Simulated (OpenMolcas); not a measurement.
# Pa³⁺ among point charges: CASSCF and CASPT2 levels and susceptibility

Aim: the splitting of the states of Pa³⁺ in the field of 6 point charges, its lowest levels with spin-orbit coupling and its magnetic susceptibility.

The numbers are computed with OpenMolcas 26.06 (state-averaged CASSCF and CASPT2, spin-orbit coupling by RASSI with atomic mean-field integrals), except any that are marked as measured or tabulated.

## 1. What is computed

| Item | Value |
| --- | --- |
| Species | Pa³⁺ (protactinium, Z = 91, 88 electrons) |
| Basis | ANO-RCC-VDZP [8s7p5d3f1g], 84 functions |
| Scalar Hamiltonian | DKH2, point nucleus |
| Inactive shells | 1s 2s 2p 3s 3p 3d 4s 4p 4d 4f 5s 5p 5d 6s 6p |
| Active space | 2 electrons in 7 orbitals (5f) |
| Some configurations of this space | 5f2 |
| Orbitals | optimised for the highest spin of each parity, averaged over all roots |

Outer shells as boxes (Hund's rule):

5f2
```
5f [↑ ][↑ ][  ][  ][  ][  ][  ]
```

The ion sits among 6 point charges of -1.5 e arranged as a trigonal antiprism (D3d), 2.84 Å from the ion, with a polar angle of 51.5° against the regular 54.74°.

The work runs as a chain of OpenMolcas steps in one folder; each step below is one input file. Labels, J, g values, rates, χT and fits are worked out afterwards by a script from the matrices that RASSI stores. The input lists half of the charges; inversion (Group=XYZ) makes the rest.

## 2. One- and two-electron integrals

Input file a.inp:

```
&GATEWAY
Coord
1

Pa 0.0 0.0 0.0
Basis=ANO-RCC-VDZP
Group=XYZ
NoMove
AngMom=0.0 0.0 0.0
AMFI
XField
3 Angstrom 0
0.000000 2.221109 1.769823 -1.500000
1.923537 -1.110555 1.769823 -1.500000
1.923537 1.110555 -1.769823 -1.500000
&SEWARD
```

The run is started by

```sh
$ OMP_NUM_THREADS=1 MOLCAS_MEM=2252 MOLCAS_PROJECT=a pymolcas a.inp > a.log
```

Log:

```text
Basis set label: PA.ANO-RCC...8S7P5D3F1G.

      Electronic valence basis set:
      ------------------
      Associated Effective Charge  91.000000 au
      Associated Actual Charge     91.000000 au
      Nuclear Model: Point charge

      Shell  nPrim  nBasis  Cartesian Spherical Contaminant
         s      27       8        X
         p      24       7        X
         d      18       5                 X
         f      14       3                 X
         g       6       1                 X
                  Relativistic Douglas-Kroll-Hess integrals:
                    - DKH order of Hamiltonian: 2
                    - DKH order of Properties : 0
                  Atomic mean-field integrals
```

## 3. CASSCF: triplets of even parity, 21 roots

Input file a.inp:

```
&RASSCF
FileOrb=start.orb
Symmetry=1
Spin=3
nActEl=2 0 0
Inactive=21 22
Ras2=0 7
CIRoot=21 21 1
SDav=21
CIMx=300
Iter=120 100
PrWF=0.3
OrbListing=Nothing
MaxOrb=0
>>> COPY $Project.JobIph JOB001
```

start.orb holds the contracted functions of the basis, ordered by shell, or the orbitals of the step before.

Log, cut to the lines that bear on the results:

```text
[...]
      Number of active orbitals                  7
[...]
      Spin quantum number                      1.0
[...]
      Active orbitals                            0   7
[...]
      Number of CSFs                            21
      Number of root(s) required                21
[...]
      Convergence after 10 iterations
[...]
      Natural orbitals and occupation numbers for root  1
      sym 2:   0.492579  -0.000000   0.492579   0.001789   0.505631   0.001789   0.505631
      Natural orbitals and occupation numbers for root  2
      sym 2:   0.002652   0.000000   0.002652   0.520377   0.520377   0.476971   0.476971
      Natural orbitals and occupation numbers for root  3
      sym 2:  -0.000000   0.006075   0.292826   0.701099   0.292826   0.006075   0.701099
::    RASSCF root number  1 Total energy: -27181.53112658
::    RASSCF root number  2 Total energy: -27181.53112658
::    RASSCF root number  3 Total energy: -27181.53044648
[...]
::    RASSCF root number 18 Total energy: -27181.50640257
::    RASSCF root number 19 Total energy: -27181.44490268
::    RASSCF root number 20 Total energy: -27181.43981608
::    RASSCF root number 21 Total energy: -27181.43981607
```

## 4. Reference wave functions, singlets of even parity, 28 roots

Input file a.inp:

```
&RASSCF
FileOrb=start.orb
Symmetry=1
Spin=1
nActEl=2 0 0
Inactive=21 22
Ras2=0 7
CIRoot=28 28 1
SDav=28
CIMx=300
Iter=120 100
PrWF=0.3
OrbListing=Nothing
MaxOrb=0
CIOnly
>>> COPY $Project.JobIph JOB002
```

The run is started by

```sh
$ OMP_NUM_THREADS=1 MOLCAS_MEM=2252 MOLCAS_PROJECT=a pymolcas a.inp > a.log
```

Log, cut to the lines that bear on the results:

```text
[...]
      Number of active orbitals                  7
[...]
      Spin quantum number                      0.0
[...]
      Active orbitals                            0   7
[...]
      Number of CSFs                            28
      Number of root(s) required                28
[...]
      Natural orbitals and occupation numbers for root  1
      sym 2:   1.293514   0.152867   0.020515   0.349279   0.020514   0.152867   0.010443
      Natural orbitals and occupation numbers for root  2
      sym 2:  -0.000000   0.068455   0.068455   0.863091   0.068454   0.068454   0.863091
      Natural orbitals and occupation numbers for root  3
      sym 2:   0.037980   0.280909   0.279822   0.000000   0.681348   0.682174   0.037767
::    RASSCF root number  1 Total energy: -27181.50850435
::    RASSCF root number  2 Total energy: -27181.50778938
::    RASSCF root number  3 Total energy: -27181.50754745
[...]
::    RASSCF root number 25 Total energy: -27181.44289849
::    RASSCF root number 26 Total energy: -27181.44289848
::    RASSCF root number 27 Total energy: -27181.44283747
::    RASSCF root number 28 Total energy: -27181.33127467
```

CIOnly: the orbitals of an earlier block are kept, and only the CI is solved.

## 5. State interaction with spin-orbit coupling

Input file a.inp:

```
&RASSI
NrOfJobIphs=2 21 28
1 2 3 4 5 6 7 8 9 10 11 12 13 14 15 16 17 18 19 20 21
1 2 3 4 5 6 7 8 9 10 11 12 13 14 15 16 17 18 19 20 21 22 23 24 25 26 27
28
IphNames
JOB001
JOB002
EJob
SpinOrbit
DIPRint=1.0
SOCoupling=1000.0
Subsets=2
Property=9
'ANGMOM' 1 'ANGMOM' 2 'ANGMOM' 3 'MLTPL  1' 1 'MLTPL  1' 2 'MLTPL  1' 3
'AMFI' 1 'AMFI' 2 'AMFI' 3
SOProperty=3
'ANGMOM' 1 'ANGMOM' 2 'ANGMOM' 3
```

Log:

```text
SPIN-FREE ENERGIES:
  (Shifted by EMIN (a.u.) =     -27181.5311265826)

 SF State       Relative EMIN(au)   Rel lowest level(eV)    D:o, cm**(-1)      L_eff

     1             0.0000000000        0.0000000000              0.0000         5.0
     2             0.0000000010        0.0000000281              0.0002         5.0
     3             0.0006801065        0.0185066399            149.2661         5.0
     4             0.0011985323        0.0326137264            263.0474         5.0
     5             0.0011985323        0.0326137264            263.0474         5.0
     6             0.0019947500        0.0542799133            437.7970         5.0
     7             0.0039919846        0.1086274360            876.1394         4.9
     8             0.0039919855        0.1086274581            876.1395         4.9
     9             0.0062037755        0.1688133311           1361.5713         5.0
    10             0.0062037801        0.1688134568           1361.5724         5.0
    11             0.0068016898        0.1850834078           1492.7984         4.9
    12             0.0206284962        0.5613299772           4527.4316         3.1
    13             0.0210871575        0.5738107864           4628.0961         3.1
    14             0.0210871575        0.5738107864           4628.0961         3.1
    15             0.0222606762        0.6057438576           4885.6537         3.0
    16             0.0222606769        0.6057438784           4885.6539         3.0
    22             0.0226222369        0.6155824264           4965.0071         4.0
    17             0.0232444382        0.6325133848           5101.5645         3.1
    23             0.0233372068        0.6350377484           5121.9249         4.0
    24             0.0235791343        0.6416209317           5175.0218         4.0
    25             0.0235791354        0.6416209621           5175.0221         4.0
    26             0.0243438038        0.6624286485           5342.8474         4.0
    27             0.0243438050        0.6624286813           5342.8476         4.0
    18             0.0247240152        0.6727747259           5426.2941         3.0
    28             0.0271598895        0.7390582438           5960.9067         4.0
    29             0.0271598914        0.7390582954           5960.9072         4.0
    30             0.0278494374        0.7578217973           6112.2450         4.0
    31             0.0653825593        1.7791500758          14349.8131         2.1
    32             0.0673363314        1.8323149228          14778.6165         2.2
    33             0.0673363314        1.8323149228          14778.6165         2.2
    34             0.0721456975        1.9631844409          15834.1504         2.3
    35             0.0721456990        1.9631844819          15834.1507         2.3
    36             0.0746878037        2.0323586746          16392.0782         6.0
    37             0.0746893359        2.0324003680          16392.4145         6.0
    38             0.0805955840        2.1931175664          17688.6861         5.9
    39             0.0805955840        2.1931175664          17688.6861         5.9
    40             0.0827761257        2.2524531271          18167.2597         6.0
    41             0.0827761315        2.2524532857          18167.2609         6.0
    42             0.0833716943        2.2686593747          18297.9719         6.0
    43             0.0858519277        2.3361499641          18842.3202         6.0
Eigenvalues of complex Hamiltonian:
   -----------------------------------
  (Shifted by EMIN (a.u.) =     -27181.5311265826)

 SO State       Relative EMIN(au)   Rel lowest level(eV)    D:o, cm**(-1)     J-value

     1            -0.0258319786        0.0000000000              0.0000         3.0
     2            -0.0250619945        0.0209523344            168.9920         1.9
     3            -0.0250619935        0.0209523595            168.9922         1.9
     4            -0.0250232861        0.0220056431            177.4875         2.9
     5            -0.0235447856        0.0622376918            501.9808         3.5
     6            -0.0235447848        0.0622377118            501.9810         3.5
     7            -0.0209476968        0.1329080763           1071.9759         3.7
     8            -0.0209476932        0.1329081742           1071.9767         3.7
     9            -0.0198436668        0.1629502636           1314.2825         3.9
    10            -0.0029269432        0.6232777643           5027.0742         2.2
    11            -0.0029269425        0.6232777831           5027.0743         2.2
    12            -0.0028464656        0.6254676708           5044.7370         3.3
    13            -0.0028464652        0.6254676813           5044.7371         3.3
    14            -0.0022076445        0.6428508782           5184.9420         3.8
    15            -0.0018630492        0.6522277942           5260.5719         4.2
    16            -0.0005531586        0.6878717349           5548.0597         3.9
    17            -0.0005531573        0.6878717698           5548.0600         3.9
    18             0.0008969556        0.7273313518           5866.3230         3.9
    19             0.0008969567        0.7273313806           5866.3232         3.9
    20             0.0020333517        0.7582542654           6115.7331         2.5
    21             0.0022846602        0.7650927163           6170.8889         4.9
    22             0.0028370192        0.7801231708           6292.1177         2.7
    23             0.0028370201        0.7801231948           6292.1179         2.7
    24             0.0032344837        0.7909387323           6379.3511         2.8
    25             0.0032344852        0.7909387728           6379.3514         2.8
    26             0.0139736912        1.0831674538           8736.3347         3.1
    27             0.0142972244        1.0919712412           8807.3420         2.9
    28             0.0148766621        1.1077385444           8934.5139         3.0
    29             0.0148766636        1.1077385862           8934.5142         3.0
    30             0.0161244372        1.1416922345           9208.3689         3.7
    31             0.0161244395        1.1416922962           9208.3694         3.7
    32             0.0163605452        1.1481170603           9260.1886         3.2
    33             0.0169264979        1.1635174175           9384.4009         3.8
    34             0.0169264979        1.1635174171           9384.4008         3.8
    35             0.0174534731        1.1778571438           9500.0585         3.2
    36             0.0176910383        1.1843216233           9552.1981         3.5
    37             0.0176910385        1.1843216290           9552.1981         3.5
    38             0.0180896782        1.1951691677           9639.6894         3.1
    39             0.0180896786        1.1951691768           9639.6895         3.1
    40             0.0184245017        1.2042801778           9713.1747         2.8
    41             0.0193079173        1.2283191407           9907.0620         3.1
Weights of the five most important spin-orbit-free states for each spin-orbit state.

 SO State  Total energy (au)           Spin-free states, spin, and weights
 -------------------------------------------------------------------------------------------------------
    1        -0.025832       1 1.0  0.3119    2 1.0  0.3119    3 1.0  0.2759   22 0.0  0.0821    7 1.0  0.0063
    2        -0.025062       5 1.0  0.3397    4 1.0  0.3392    1 1.0  0.1872   24 0.0  0.0780    3 1.0  0.0250
    3        -0.025062       4 1.0  0.3397    5 1.0  0.3392    2 1.0  0.1872   25 0.0  0.0780    3 1.0  0.0250
    4        -0.025023       2 1.0  0.2749    1 1.0  0.2749    6 1.0  0.2482   23 0.0  0.0821    7 1.0  0.0275
    5        -0.023545       7 1.0  0.2922    6 1.0  0.2433    3 1.0  0.2370   26 0.0  0.0845    4 1.0  0.0434
    6        -0.023545       8 1.0  0.2922    6 1.0  0.2433    3 1.0  0.2370   27 0.0  0.0845    5 1.0  0.0434
    7        -0.020948       9 1.0  0.3510    8 1.0  0.1949    7 1.0  0.1943   11 1.0  0.1349   28 0.0  0.0806
    8        -0.020948      10 1.0  0.3510    7 1.0  0.1949    8 1.0  0.1943   11 1.0  0.1349   29 0.0  0.0806
    9        -0.019844      11 1.0  0.3829   10 1.0  0.2510    9 1.0  0.2510   30 0.0  0.0852   12 1.0  0.0083
   10        -0.002927       5 1.0  0.6607    1 1.0  0.1225    2 1.0  0.1003    6 1.0  0.0331    8 1.0  0.0245
   11        -0.002927       4 1.0  0.6607    2 1.0  0.1225    1 1.0  0.1003    6 1.0  0.0331    7 1.0  0.0245
   12        -0.002846       2 1.0  0.4581    3 1.0  0.1502    6 1.0  0.1353    4 1.0  0.1198    5 1.0  0.0895
```

Time for these steps: 9.8 s (1 thread, shared host).

Spin-free states, with their symmetry labels:

```
  state  degeneracy  E (cm-1)  free-ion L (%)
     3E           2         0         H (100)
    3A2           1       149          H (97)
     3E           2       263          H (99)
    3A1           1       438          H (98)
     3E           2       876          H (95)
     3E           2      1362          H (98)
    3A2           1      1493          H (97)
    3A2           1      4527          F (96)
     3E           2      4628          F (94)
     3E           2      4886          F (98)
    1A1           1      4965          G (98)
    3A1           1      5102          F (98)
    1A2           1      5122          G (99)
     1E           2      5175          G (99)
     1E           2      5343          G (99)
    3A2           1      5426          F (98)
     1E           2      5961          G (99)
    1A1           1      6112          G (99)
    1A1           1     14350          D (98)
     1E           2     14779          D (97)
     1E           2     15834          D (95)
singlet           2     16392          I (99)
     1E           2     17689          I (97)
     1E           2     18167          I (99)
```

With spin-orbit coupling:

```
E (cm-1)  Degeneracy  Label  2S+1     J  abs mJ (%)               g
     0.0           1     A1     3  3.99      3 (88)                
   169.0           2      E     3  3.99      4 (89)  0.00 0.00 5.97
   177.5           1     A2     3  4.00     3 (100)                
   502.0           2      E     3  3.98      2 (95)  0.00 0.00 2.79
    1072           2      E     3  3.98      1 (87)  0.00 0.00 1.73
    1314           1     A1     3  3.99      0 (88)                
    5027           2      E     3  4.84      5 (82)  0.00 0.00 9.07
    5045           2      E     3  4.95      4 (92)  0.00 0.00 7.61
    5185           1     A1     3  4.59      3 (83)                
    5261           1     A2     3  4.97      3 (90)                
    5548           2      E     3  4.34      2 (51)  0.00 0.00 2.02
    5866           2      E     3  4.39      1 (51)  0.00 0.00 1.14
    6116           1     A1     3  2.74      0 (82)                
    6171           1     A2     3  4.96      0 (89)                
    6292           2      E     3  3.04      1 (63)  0.00 0.00 0.03
    6379           2      E     3  3.34      2 (58)  0.00 0.00 1.00
    8736           1     A1     3  4.37      3 (81)                
    8807           1     A2     3  4.33      3 (80)                
    8935           2      E     3  4.40      4 (73)  0.00 0.00 6.91
    9208           2      E     3  4.25      2 (79)  0.00 0.00 2.61
    9260           1     A1     3  4.53      3 (47)                
    9384           2      E     3  4.43      1 (59)  0.00 0.00 2.04
    9500           1     A2     3  4.81      3 (44)                
    9552           2      E     3  5.10      5 (56)  0.00 0.00 8.16
```

The table of states holds 24 of 32 computed; the rest, higher up, is left out. Principal g values are given for doublets only; a zero marks a field direction without first-order Zeeman splitting.

Powder χT (cm³ K/mol): 0.02 at 2 K, 0.05 at 5 K, 0.10 at 10 K, 0.21 at 20 K, 0.53 at 50 K, 0.99 at 100 K, 1.23 at 150 K, 1.35 at 200 K, 1.42 at 250 K, 1.47 at 300 K.

Orbitals of the lowest block (energies include the constant potential of the surroundings):

```
shell     space  energy (hartree)  mean occupation  ⟨r²⟩ (bohr²)
   1s  inactive        -4148.6561            2.000      0.000241
   2s  inactive         -779.2520            2.000       0.00396
   2p  inactive         -655.9519            6.000       0.00350
   3s  inactive         -198.4783            2.000        0.0258
   3p  inactive         -163.4712            6.000        0.0273
   3d  inactive         -129.9326           10.000        0.0230
   4s  inactive          -51.2076            2.000         0.120
   4p  inactive          -39.5120            6.000         0.138
   4d  inactive          -26.6771           10.000         0.152
   4f  inactive          -13.2220           14.000         0.153
   5s  inactive          -11.1098            2.000         0.528
   5p  inactive           -7.3972            6.000         0.661
   5d  inactive           -3.0598           10.000         0.938
   5f      RAS2                              2.000          2.65
   6s  inactive           -1.1669            2.000          2.62
   6p  inactive           -0.1582            6.000          3.73
```

(Part 1 of 2 ends here.)

Of two timed runs behind this, the shorter took 9.8 s of wall time and the longer 14 s, on one thread (processor not recorded).
